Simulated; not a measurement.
# Hg3PI3: from a guess to a relaxed structure, part 2 of 3

Aim: relax a trial structure of Hg3PI3 and see where it ends.

DFT PBE, scalar-relativistic, plane waves, PAW.

**4. Final relaxation**

The end of the coarse run is made exact in the group found at a tolerance of 0.06 Å and reduced to its primitive cell.

input.yaml, as its differences from that of step 3:

```diff
@@ -2,5 +2,5 @@
   lattice:
-    - [7.39494544, 0.0, 0.0]
-    - [0.0, 7.39494544, 0.0]
-    - [0.0, 0.0, 7.39494544]
+    - [8.714215268, 0.0, 0.0]
+    - [0.0, 8.714215268, 0.0]
+    - [0.0, 0.0, 8.714215268]
   atoms:
@@ -23,3 +23,3 @@
 kpoints:
-  mp_grid: { grid: [4, 4, 4] }
+  mp_grid: { grid: [6, 6, 6] }
 hamiltonian:
@@ -28,3 +28,2 @@
   occupations: { method: gaussian, width: 0.1 }
-  lower_state_search: "off"
 output:
@@ -35,4 +34,4 @@
   adjacent_minimum: "off"
-  f_tol: 0.04
-  max_steps: 70
-  cell: { stress_tol: 0.4 }
+  f_tol: 0.01
+  max_steps: 80
+  cell: { stress_tol: 0.05 }
```

The run is started by

```bash
> dft run input.yaml --threads 1 --pin off --max-ram 2560MiB --backend cpu --events-out ev --progress --plain --runs-dir out
```

Standard output:

```text
Warning: RAYON_NUM_THREADS=1 ignored (pool sized by the plan → 1); use --threads N
Engine: dft, aarch64-unknown-linux-gnu
Pseudopotentials: kind: paw
Pseudopotential: Hg, paw, valence charge 20, recommended cutoff 420 eV (normal), Hg.paw
Pseudopotential: P, paw, valence charge 5, recommended cutoff 420 eV (normal), P.paw
Pseudopotential: I, paw, valence charge 17, recommended cutoff 420 eV (normal), I.paw
Functional definition: PBE
  parameter kappa = 0.804
  parameter beta = 0.06672455060314922
  exchange = pbe_x(kappa = kappa, mu = beta*pi^2/3)
  correlation = pbe_c(beta = beta)
Crystal: 14 atoms, lattice volume = 661.736 Å³
Basis set: ecut = 420 eV, 13037 PW (Γ), exchange–correlation on 120×120×120 points (8 copies of the dense FFT grid, shifted against one another)
Bands: 140, of which v1, the nominal top of the filled ones, is band 116 counted from 1 (115 counted from 0)
Symmetry: 48 space group operations
Space group: Pm-3n (ITA 223), of the structure as read, at distance tolerance 8.7e-5 Å
k-points: 20 of 216
Non-local potential: Hg, projectors of the file, l = 0: 3, l = 1: 2, l = 2: 2, l = 3: 1
Non-local potential: P, projectors of the file, l = 0: 2, l = 1: 2, l = 2: 2
Non-local potential: I, projectors of the file, l = 0: 2, l = 1: 2, l = 2: 2, l = 3: 2
PAW form: soft (Blöchl's): semilocal exchange-correlation on the pseudo side does not see the compensation charge
PAW one-centre angular grid: Hg, 590 points (default); XC on 64 Gauss nodes
PAW one-centre angular grid: P, 110 points (default); XC on 64 Gauss nodes
PAW one-centre angular grid: I, 590 points (default); XC on 64 Gauss nodes
Initial density: superposition of atomic densities (neutral atoms: chi_scale 0, normalization atom), corrected by the library's trained network
Initial wavefunctions: pseudopotential atomic-orbital guess
Functional: x = pbe(κ = 0.804, μ = 0.2195149727645171), c = pbe(β = 0.06672455060314922)
SCF iter   1: F=—  HF=-129459.906347 eV  |F-HF|=—  |Δ(HF+E_count)|=         —  Δρ=1.30e-3  dr2=1.30e-2  ethr=1.77e-3  ⟨swp⟩=7.3  Hψ=11031  notcnv=0  defer=196
preconditioner: auto → LDOS  [metal: Δε(μ)=0.007 eV  Ē_g=9.048 eV  σ=0.100 eV  W_gap=0.04  n_scr=146 (ndim 8)  ℏωp=16.1 eV  f_vac=0.292  D(μ)=44.35/eV (n_scr^D=460)  β→1.0]
SCF iter   2: F=—  HF=-129459.919028 eV  |F-HF|=—  |Δ(HF+E_count)|=   1.27e-2  Δρ=1.19e-3  dr2=4.69e-2  ethr=5.61e-6  ⟨swp⟩=3.0  Hψ=5506  notcnv=0  defer=242
SCF iter   3: F=—  HF=-129459.918126 eV  |F-HF|=—  |Δ(HF+E_count)|=   9.01e-4  Δρ=4.72e-4  dr2=5.69e-3  ethr=5.61e-6  ⟨swp⟩=1.2  Hψ=2556  notcnv=0  defer=242
SCF iter   4: F=—  HF=-129459.918410 eV  |F-HF|=—  |Δ(HF+E_count)|=   2.84e-4  Δρ=1.87e-4  dr2=4.07e-4  ethr=2.45e-6  ⟨swp⟩=1.2  Hψ=2555  notcnv=0  defer=242
SCF iter   5: F=—  HF=-129459.918711 eV  |F-HF|=—  |Δ(HF+E_count)|=   3.00e-4  Δρ=1.00e-4  dr2=3.36e-4  ethr=1.75e-7  ⟨swp⟩=2.7  Hψ=3901  notcnv=0  defer=242
SCF iter   6: F=—  HF=-129459.918672 eV  |F-HF|=—  |Δ(HF+E_count)|=   3.92e-5  Δρ=2.58e-5  dr2=8.60e-6  ethr=1.45e-7  ⟨swp⟩=1.9  Hψ=2604  notcnv=0  defer=242
SCF iter   7: F=—  HF=-129459.918361 eV  |F-HF|=—  |Δ(HF+E_count)|=   3.11e-4  Δρ=1.47e-5  dr2=6.25e-6  ethr=3.71e-9  ⟨swp⟩=2.1  Hψ=3869  notcnv=0  defer=242
SCF iter   8: F=-129459.918361 eV  HF=-129459.918361 eV  |F-HF|=3.48e-9  |Δ(HF+E_count)|=   2.12e-7  Δρ=1.06e-6  dr2=1.04e-8  ethr=4.31e-11  ⟨swp⟩=14.2  Hψ=15226  notcnv=0
SCF 1 converged in 8 iterations: F = -129459.918361 eV  dr2 = 1.04e-8
relax step   1: F+E_penalty+E_count = -129459.91836082 eV  Δ(F+E_penalty+E_count) = +0.000e0 eV  max|allowed force component| = 2.121e-17 eV/Å  Δτ_max = 0.0000 Å  P = +0.068 GPa  Ω = 661.736 Å³  (8 SCF iters, dr2 threshold 1.00e-7 eV, accepted)
Crystal: 14 atoms, lattice volume = 663.403 Å³
Initial density: handed on by an earlier stage of this run
Initial wavefunctions: those handed on with the density
iter 1 solved again at ethr=6.78e-6 eV; its pass at ethr=3.10e-3 eV (dr2=1.57e-2 eV) is discarded
SCF iter   1: F=—  HF=-129459.919544 eV  |F-HF|=—  |Δ(HF+E_count)|=         —  Δρ=6.46e-4  dr2=1.60e-2  ethr=6.78e-6  ⟨swp⟩=1.0  Hψ=7780  notcnv=0
preconditioner: auto → LDOS  [metal: Δε(μ)=0.007 eV  Ē_g=9.050 eV  σ=0.100 eV  W_gap=0.04  n_scr=146 (ndim 8)  ℏωp=16.1 eV  f_vac=0.287  D(μ)=44.44/eV (n_scr^D=460)  β→1.0]
SCF iter   2: F=—  HF=-129459.919065 eV  |F-HF|=—  |Δ(HF+E_count)|=   4.79e-4  Δρ=5.42e-5  dr2=1.97e-5  ethr=6.78e-6  ⟨swp⟩=1.0  Hψ=2800  notcnv=0
SCF iter   3: F=—  HF=-129459.918726 eV  |F-HF|=—  |Δ(HF+E_count)|=   3.39e-4  Δρ=2.91e-5  dr2=9.78e-6  ethr=8.49e-9  ⟨swp⟩=3.0  Hψ=5478  notcnv=0
SCF iter   4: F=—  HF=-129459.918727 eV  |F-HF|=—  |Δ(HF+E_count)|=   1.10e-6  Δρ=1.68e-5  dr2=5.21e-6  ethr=4.22e-9  ⟨swp⟩=2.5  Hψ=4936  notcnv=0
SCF iter   5: F=—  HF=-129459.918727 eV  |F-HF|=—  |Δ(HF+E_count)|=   1.85e-7  Δρ=5.08e-6  dr2=3.01e-7  ethr=2.25e-9  ⟨swp⟩=3.0  Hψ=5177  notcnv=0
SCF iter   6: F=—  HF=-129459.918727 eV  |F-HF|=—  |Δ(HF+E_count)|=   2.87e-8  Δρ=1.37e-6  dr2=3.39e-8  ethr=1.30e-10  ⟨swp⟩=2.0  Hψ=3967  notcnv=0
SCF iter   7: F=-129459.918727 eV  HF=-129459.918727 eV  |F-HF|=1.47e-9  |Δ(HF+E_count)|=   6.62e-9  Δρ=2.70e-7  dr2=1.83e-9  ethr=4.94e-12  ⟨swp⟩=8.1  Hψ=11884  notcnv=0
SCF 2 converged in 7 iterations: F = -129459.918727 eV  dr2 = 1.83e-9
relax step   2: F+E_penalty+E_count = -129459.91872708 eV  Δ(F+E_penalty+E_count) = -3.663e-4 eV  max|allowed force component| = 4.111e-17 eV/Å  Δτ_max = 0.0000 Å  P = +0.040 GPa  Ω = 663.403 Å³  energy of the carried Pulay correction = -1.927e-4 eV  (7 SCF iters, dr2 threshold 1.15e-8 eV, accepted)
Initial wavefunctions: pseudopotential atomic-orbital guess (no wavefunctions were taken with the density)
iter 1 solved again at ethr=7.75e-6 eV; its pass at ethr=3.10e-3 eV (dr2=1.80e-2 eV) is discarded
SCF iter   1: F=—  HF=-129459.919261 eV  |F-HF|=—  |Δ(HF+E_count)|=         —  Δρ=4.29e-6  dr2=5.59e-8  ethr=7.75e-6  ⟨swp⟩=4.0  Hψ=17077  notcnv=0
eigensolver tolerance schedule: the retry pair's looser diagonalisation over-reported the residual by 321819.42 of it (diagonalisation noise at an unbounded share of the residual, at the tolerance the schedule requests for it); recorded, not acted on — ethr = c·dr2/N_el stays at c = 1.0e-1
preconditioner: auto → LDOS  [metal: Δε(μ)=0.003 eV  Ē_g=9.051 eV  σ=0.100 eV  W_gap=0.02  n_scr=146 (ndim 8)  ℏωp=16.1 eV  f_vac=0.288  D(μ)=44.41/eV (n_scr^D=460)  β→1.0]
SCF iter   2: F=—  HF=-129459.918944 eV  |F-HF|=—  |Δ(HF+E_count)|=   3.17e-4  Δρ=4.70e-6  dr2=1.75e-7  ethr=2.41e-11  ⟨swp⟩=5.0  Hψ=9269  notcnv=0
SCF iter   3: F=—  HF=-129459.918944 eV  |F-HF|=—  |Δ(HF+E_count)|=   4.24e-8  Δρ=1.66e-6  dr2=1.34e-8  ethr=2.41e-11  ⟨swp⟩=2.0  Hψ=4942  notcnv=0
SCF iter   4: F=—  HF=-129459.918944 eV  |F-HF|=—  |Δ(HF+E_count)|=   1.92e-9  Δρ=7.68e-7  dr2=4.41e-9  ethr=5.76e-12  ⟨swp⟩=2.0  Hψ=4095  notcnv=0
SCF iter   5: F=—  HF=-129459.918944 eV  |F-HF|=—  |Δ(HF+E_count)|=  8.44e-10  Δρ=2.35e-7  dr2=4.39e-10  ethr=1.90e-12  ⟨swp⟩=2.0  Hψ=3752  notcnv=0
SCF iter   6: F=-129459.918944 eV  HF=-129459.918944 eV  |F-HF|=2.91e-11  |Δ(HF+E_count)|=  4.37e-11  Δρ=5.85e-8  dr2=2.89e-11  ethr=1.00e-12  ⟨swp⟩=9.1  Hψ=12014  notcnv=0
SCF 3 converged in 6 iterations: F = -129459.918944 eV  dr2 = 2.89e-11
relax step   3: F+E_penalty+E_count = -129459.91894381 eV  Δ(F+E_penalty+E_count) = -2.167e-4 eV  max|allowed force component| = 3.981e-17 eV/Å  Δτ_max = 0.0000 Å  P = +0.040 GPa  Ω = 663.403 Å³  stress off target by 3.97e-2 GPa  SCF on the basis re-selected at this cell (its energy is not comparable with the rows above)  (6 SCF iters)
basis re-selected at this cell: Δ(F+E_penalty+E_count) = -2.167e-4 eV, ΔP = -0.000 GPa vs the last step (what re-selecting the basis moved, of the pressure what is left beyond the Pulay correction that the steps carried, after the strain that the cell walked since its last selection, with what the two solves' SCF thresholds leave and, on support functions, any second-order correction that the steps lacked; it is no measure of the basis error at this ecutwfc). This SCF's stress stands 3.97e-2 GPa from its target on what of the cell is left free (relax.cell.stress_tol is 5.00e-2 GPa) and its largest allowed force component is 3.98e-17 eV/Å (relax.f_tol is 1.00e-2 eV/Å): within both
SCF converged after 6 iterations
Free energy (F): -129459.918944 eV
Harris-Foulkes:  -129459.918944 eV  (|F-HF|=2.91e-11)
Internal energy: -129459.696871 eV  (E = F + TS)
E sigma→0 (E₀):  -129459.807907 eV
Entropy (-TS):   -0.222073 eV (-15.862 meV/atom)
Fermi energy:    4.124321 eV
--- Per-component energies (eV) ---
  E_band       = -6103.235363
  E_kinetic    = 4880.611042
  E_local      = -41184.432521  (includes V_loc(G=0)·N_el)
  E_nonlocal   = -42.533807
  E_hartree    = 18922.363885
  E_xc         = -2195.946439
  E_vxc        = -2441.334470  (∫ρ·V_xc dr)
  E_paw        = -89700.433830  (= ΣΔE_a)
  E_vpaw       = -5160.279918  (= ΣTr[D̂ρ^β])
  E_aug_tail   = 0.005515  (compensation charges beyond the density's cutoff)
  E_ewald      = -20139.330717
  E_smearing   = -0.222073  (= −TS)
  E_closure    = -0.000000  (closes the sum)
  Σ components = -129459.918944   (vs F -129459.918944, Δ=0.00e0)
--- Forces (eV/Å), atoms counted from 1 ---
  atom   1  Hg     0.00000000    -0.00000000     0.00000000
  atom   2  Hg    -0.00000000    -0.00000000    -0.00000000
  atom   3  Hg    -0.00000000    -0.00000000    -0.00000000
  atom   4  Hg    -0.00000000     0.00000000    -0.00000000
  atom   5  Hg     0.00000000     0.00000000     0.00000000
  atom   6  Hg    -0.00000000     0.00000000     0.00000000
  atom   7  P     -0.00000000    -0.00000000     0.00000000
  atom   8  P     -0.00000000    -0.00000000    -0.00000000
  atom   9  I     -0.00000000     0.00000000    -0.00000000
  atom  10  I     -0.00000000     0.00000000     0.00000000
  atom  11  I     -0.00000000     0.00000000     0.00000000
  atom  12  I      0.00000000    -0.00000000     0.00000000
  atom  13  I      0.00000000     0.00000000    -0.00000000
  atom  14  I      0.00000000    -0.00000000    -0.00000000
  max |Σ_I F_I| component: 2.42e-17 eV/Å
--- Stress (GPa, compression-positive) ---
        0.039686       0.000000       0.000000
        0.000000       0.039686      -0.000000
        0.000000      -0.000000       0.039686
  P = ⅓ Tr σ = 0.0397 GPa (0.397 kbar)
--- Band table (eV; the first three rows and the last of 20) ---
  k-point 0: bands = ["-110.2424", "-110.2424", "-110.2424", "-110.2424", "-110.2424", "-110.2424", "-58.7182", "-58.7182", "-58.7182", "-58.7180", "-58.7180", "-58.7180", "-58.6993", "-58.6993", "-58.6993", "-58.6993", "-58.6993", "-58.6993", "-58.6993", "-58.6993", "-58.6993", "-58.6993", "-58.6993", "-58.6993", "-41.4407", "-41.4406", "-41.4406", "-41.4403", "-41.4403", "-41.4403", "-41.4247", "-41.4247", "-41.4247", "-41.4247", "-41.4247", "-41.4247", "-41.4246", "-41.4246", "-41.4246", "-41.4246", "-41.4246", "-41.4246", "-41.3798", "-41.3798", "-41.3798", "-41.3798", "-41.3798", "-41.3798", "-41.3798", "-41.3798", "-41.3798", "-41.3798", "-41.3798", "-41.3798", "-9.0999", "-8.9719", "-8.9719", "-8.8359", "-8.8359", "-8.8359", "-4.2052", "-4.2014", "-2.6018", "-2.6018", "-2.4953", "-2.4953", "-2.4953", "-2.3538", "-2.3538", "-2.3538", "-2.3257", "-2.3257", "-2.3257", "-2.2553", "-2.2553", "-2.2553", "-2.2486", "-2.2154", "-2.1330", "-2.1235", "-2.1235", "-2.1235", "-2.1002", "-2.1002", "-2.1002", "-2.0950", "-2.0950", "-2.0608", "-2.0608", "-2.0488", "-2.0488", "-2.0488", "-0.9175", "-0.9175", "-0.6500", "-0.6500", "-0.6500", "0.0898", "1.4520", "1.4520", "1.4520", "1.4968", "1.4968", "1.4968", "1.5552", "1.5552", "1.5552", "1.8248", "2.2001", "2.2001", "2.2001", "3.7688", "3.7688", "3.7688", "4.0768", "4.0768", "4.0768", "4.2472", "4.2472", "4.3968", "4.3968", "4.3968", "8.0596", "8.0596", "8.0596", "8.0932", "8.0932", "8.0932", "8.3292", "8.3292", "8.3292", "8.3345", "8.3345", "8.9879", "9.2832", "9.5198", "9.5198", "9.5198", "9.6421", "9.9335"]
  k-point 1: bands = ["-110.2424", "-110.2424", "-110.2424", "-110.2424", "-110.2424", "-110.2424", "-58.7182", "-58.7182", "-58.7182", "-58.7180", "-58.7180", "-58.7180", "-58.6993", "-58.6993", "-58.6993", "-58.6993", "-58.6993", "-58.6993", "-58.6993", "-58.6993", "-58.6993", "-58.6993", "-58.6993", "-58.6993", "-41.4406", "-41.4406", "-41.4406", "-41.4403", "-41.4403", "-41.4403", "-41.4247", "-41.4247", "-41.4247", "-41.4247", "-41.4247", "-41.4247", "-41.4246", "-41.4246", "-41.4246", "-41.4246", "-41.4246", "-41.4246", "-41.3798", "-41.3798", "-41.3798", "-41.3798", "-41.3798", "-41.3798", "-41.3798", "-41.3798", "-41.3798", "-41.3798", "-41.3798", "-41.3798", "-9.0908", "-8.9798", "-8.9640", "-8.8464", "-8.8359", "-8.8359", "-4.2054", "-4.2021", "-2.5994", "-2.5950", "-2.4913", "-2.4913", "-2.4808", "-2.3610", "-2.3610", "-2.3518", "-2.3278", "-2.3278", "-2.3275", "-2.2550", "-2.2550", "-2.2499", "-2.2416", "-2.2255", "-2.1319", "-2.1308", "-2.1308", "-2.1236", "-2.1156", "-2.1077", "-2.0970", "-2.0970", "-2.0957", "-2.0956", "-2.0597", "-2.0376", "-2.0376", "-2.0309", "-0.9500", "-0.9275", "-0.6479", "-0.6479", "-0.5244", "0.1868", "1.3209", "1.3609", "1.3609", "1.4330", "1.5007", "1.5105", "1.5105", "1.5513", "1.6183", "1.6183", "2.1874", "2.1874", "2.5459", "3.8185", "3.8262", "3.8262", "4.0208", "4.0556", "4.0896", "4.0896", "4.3913", "4.3913", "4.4105", "4.4985", "7.8750", "7.8974", "7.8974", "7.9844", "8.0446", "8.0446", "8.3125", "8.3151", "8.3689", "8.4741", "8.4741", "9.2001", "9.2322", "9.4761", "9.4761", "9.4908", "9.8696", "9.8696"]
  k-point 2: bands = ["-110.2424", "-110.2424", "-110.2424", "-110.2424", "-110.2424", "-110.2424", "-58.7182", "-58.7182", "-58.7181", "-58.7181", "-58.7180", "-58.7180", "-58.6993", "-58.6993", "-58.6993", "-58.6993", "-58.6993", "-58.6993", "-58.6993", "-58.6993", "-58.6993", "-58.6993", "-58.6993", "-58.6993", "-41.4406", "-41.4406", "-41.4405", "-41.4403", "-41.4403", "-41.4403", "-41.4247", "-41.4247", "-41.4247", "-41.4247", "-41.4247", "-41.4247", "-41.4246", "-41.4246", "-41.4246", "-41.4246", "-41.4246", "-41.4246", "-41.3798", "-41.3798", "-41.3798", "-41.3798", "-41.3798", "-41.3798", "-41.3798", "-41.3798", "-41.3798", "-41.3798", "-41.3798", "-41.3798", "-9.0660", "-9.0019", "-8.9417", "-8.8740", "-8.8359", "-8.8359", "-4.2058", "-4.2038", "-2.5934", "-2.5866", "-2.4815", "-2.4815", "-2.4301", "-2.3802", "-2.3802", "-2.3465", "-2.3325", "-2.3268", "-2.3268", "-2.2665", "-2.2561", "-2.2561", "-2.2344", "-2.2211", "-2.1695", "-2.1496", "-2.1396", "-2.1396", "-2.1292", "-2.1242", "-2.0970", "-2.0968", "-2.0945", "-2.0945", "-2.0556", "-2.0345", "-2.0175", "-2.0175", "-0.9792", "-0.9517", "-0.6438", "-0.6438", "-0.2117", "0.4398", "0.7864", "1.1217", "1.3097", "1.3097", "1.4169", "1.4169", "1.5113", "1.5406", "1.7445", "1.7445", "2.1545", "2.1545", "2.9370", "3.6523", "3.9459", "3.9459", "4.0631", "4.1025", "4.1141", "4.1141", "4.3768", "4.3768", "4.5226", "4.5262", "7.6694", "7.6694", "7.7256", "7.8309", "8.0117", "8.0117", "8.1904", "8.2270", "8.4863", "8.5907", "8.5907", "8.9292", "9.3785", "9.3785", "9.6789", "9.7712", "9.7712", "9.9094"]
  k-point 19: bands = ["-110.2424", "-110.2424", "-110.2424", "-110.2424", "-110.2424", "-110.2424", "-58.7181", "-58.7181", "-58.7181", "-58.7181", "-58.7181", "-58.7181", "-58.6993", "-58.6993", "-58.6993", "-58.6993", "-58.6993", "-58.6993", "-58.6993", "-58.6993", "-58.6993", "-58.6993", "-58.6993", "-58.6993", "-41.4404", "-41.4404", "-41.4404", "-41.4404", "-41.4404", "-41.4404", "-41.4247", "-41.4247", "-41.4246", "-41.4246", "-41.4246", "-41.4246", "-41.4246", "-41.4246", "-41.4246", "-41.4246", "-41.4246", "-41.4246", "-41.3798", "-41.3798", "-41.3798", "-41.3798", "-41.3798", "-41.3798", "-41.3798", "-41.3798", "-41.3798", "-41.3798", "-41.3798", "-41.3798", "-8.9279", "-8.9279", "-8.9279", "-8.9279", "-8.9279", "-8.9279", "-4.2066", "-4.2066", "-2.4370", "-2.4370", "-2.4370", "-2.4370", "-2.4370", "-2.4370", "-2.4121", "-2.4121", "-2.4121", "-2.4121", "-2.2814", "-2.2814", "-2.2282", "-2.2282", "-2.2282", "-2.2282", "-2.2282", "-2.2282", "-2.1413", "-2.1413", "-2.1413", "-2.1413", "-2.1413", "-2.1413", "-2.0735", "-2.0735", "-2.0735", "-2.0735", "-2.0735", "-2.0735", "-0.3975", "-0.3975", "-0.3975", "-0.3975", "-0.3975", "-0.3975", "0.8353", "0.8353", "1.3646", "1.3646", "1.3646", "1.3646", "1.3646", "1.3646", "1.6873", "1.6873", "1.6873", "1.6873", "4.0719", "4.0719", "4.0719", "4.0719", "4.0719", "4.0719", "4.3096", "4.3096", "4.3096", "4.3096", "4.3096", "4.3096", "7.8667", "7.8667", "7.8667", "7.8667", "7.8667", "7.8667", "8.1365", "8.1365", "8.1365", "8.1365", "9.1239", "9.1239", "9.4845", "9.4845", "9.4845", "9.4845", "9.4845", "9.4845"]
--- Relaxed structure (2 steps of the walk, 2 accepted, 1 SCFs on fresh bases) ---
  F+E_penalty+E_count = -129459.91894381 eV   max|allowed force component| = 3.981e-17 eV/Å   (the final SCF, on the basis selected at the relaxed cell)
  cell:  # Å, volume = 663.4034 Å³
    - [8.721527526897871, -1.0432120532097527e-34, -4.81482486096809e-35]
    - [2.407412430484045e-35, 8.721527526897871, 0.0]
    - [-1.1234591342258877e-34, 0.0, 8.721527526897871]
  atoms:
    - { symbol: Hg, position: [7.334116283503441e-36, 0.49999999999999994, 0.75] }
    - { symbol: Hg, position: [0.49999999999999994, 0.24999999999999997, 1.5128670360590054e-36] }
    - { symbol: Hg, position: [0.75, 1.2941590841069973e-35, 0.49999999999999994] }
    - { symbol: Hg, position: [1.4701120980834247e-35, 0.49999999999999994, 0.24999999999999997] }
    - { symbol: Hg, position: [0.49999999999999994, 0.75, -3.2888413827369677e-37] }
    - { symbol: Hg, position: [0.24999999999999997, 9.258088492404565e-36, 0.49999999999999994] }
    - { symbol: P, position: [0.49999999999999994, 0.49999999999999994, 0.49999999999999994] }
    - { symbol: P, position: [-7.399893111158179e-36, -5.245702005465464e-36, 2.4337426232253565e-36] }
    - { symbol: I, position: [0.49999999999999994, 3.73283496940646e-36, 0.75] }
    - { symbol: I, position: [2.7297383476716836e-36, 0.24999999999999997, 0.49999999999999994] }
    - { symbol: I, position: [0.75, 0.49999999999999994, 1.5128670360590057e-36] }
    - { symbol: I, position: [0.49999999999999994, 9.258088492404565e-36, 0.24999999999999997] }
    - { symbol: I, position: [8.879871733389815e-37, 0.75, 0.49999999999999994] }
    - { symbol: I, position: [0.24999999999999997, 0.49999999999999994, 1.5128670360590054e-36] }
```

Wall time 12 min (1 thread of Arm Neoverse N1, shared host); peak memory 1.6 GiB.

Step by step:

```csv
step,energy from step 1 (eV/cell),largest force component (eV/Å),pressure (GPa),volume (Å³)
1,0.0000,0.0000,0.07,661.74
2,-0.0004,0.0000,0.04,663.40
3,-0.0006,0.0000,0.04,663.40
```

Step 1 is the start. Step 3 repeats the geometry before it on a plane-wave basis chosen anew for that cell, so its energy need not be comparable with the rows above.

|  | before | after | change |
| --- | --- | --- | --- |
| a (Å) | 8.714 | 8.722 | +0.1 % |
| b (Å) | 8.714 | 8.722 | +0.1 % |
| c (Å) | 8.714 | 8.722 | +0.1 % |
| volume (Å³/atom) | 47.27 | 47.39 | +0.3 % |
| shortest distance (Å) | 3.081 | 3.084 | +0.1 % |
| space group (0.01 Å) | Pm-3n | Pm-3n | same |

The run keeps the 48 symmetry operations of the start, so it could not have lowered the symmetry.

(Part 2 of 3 ends here.)
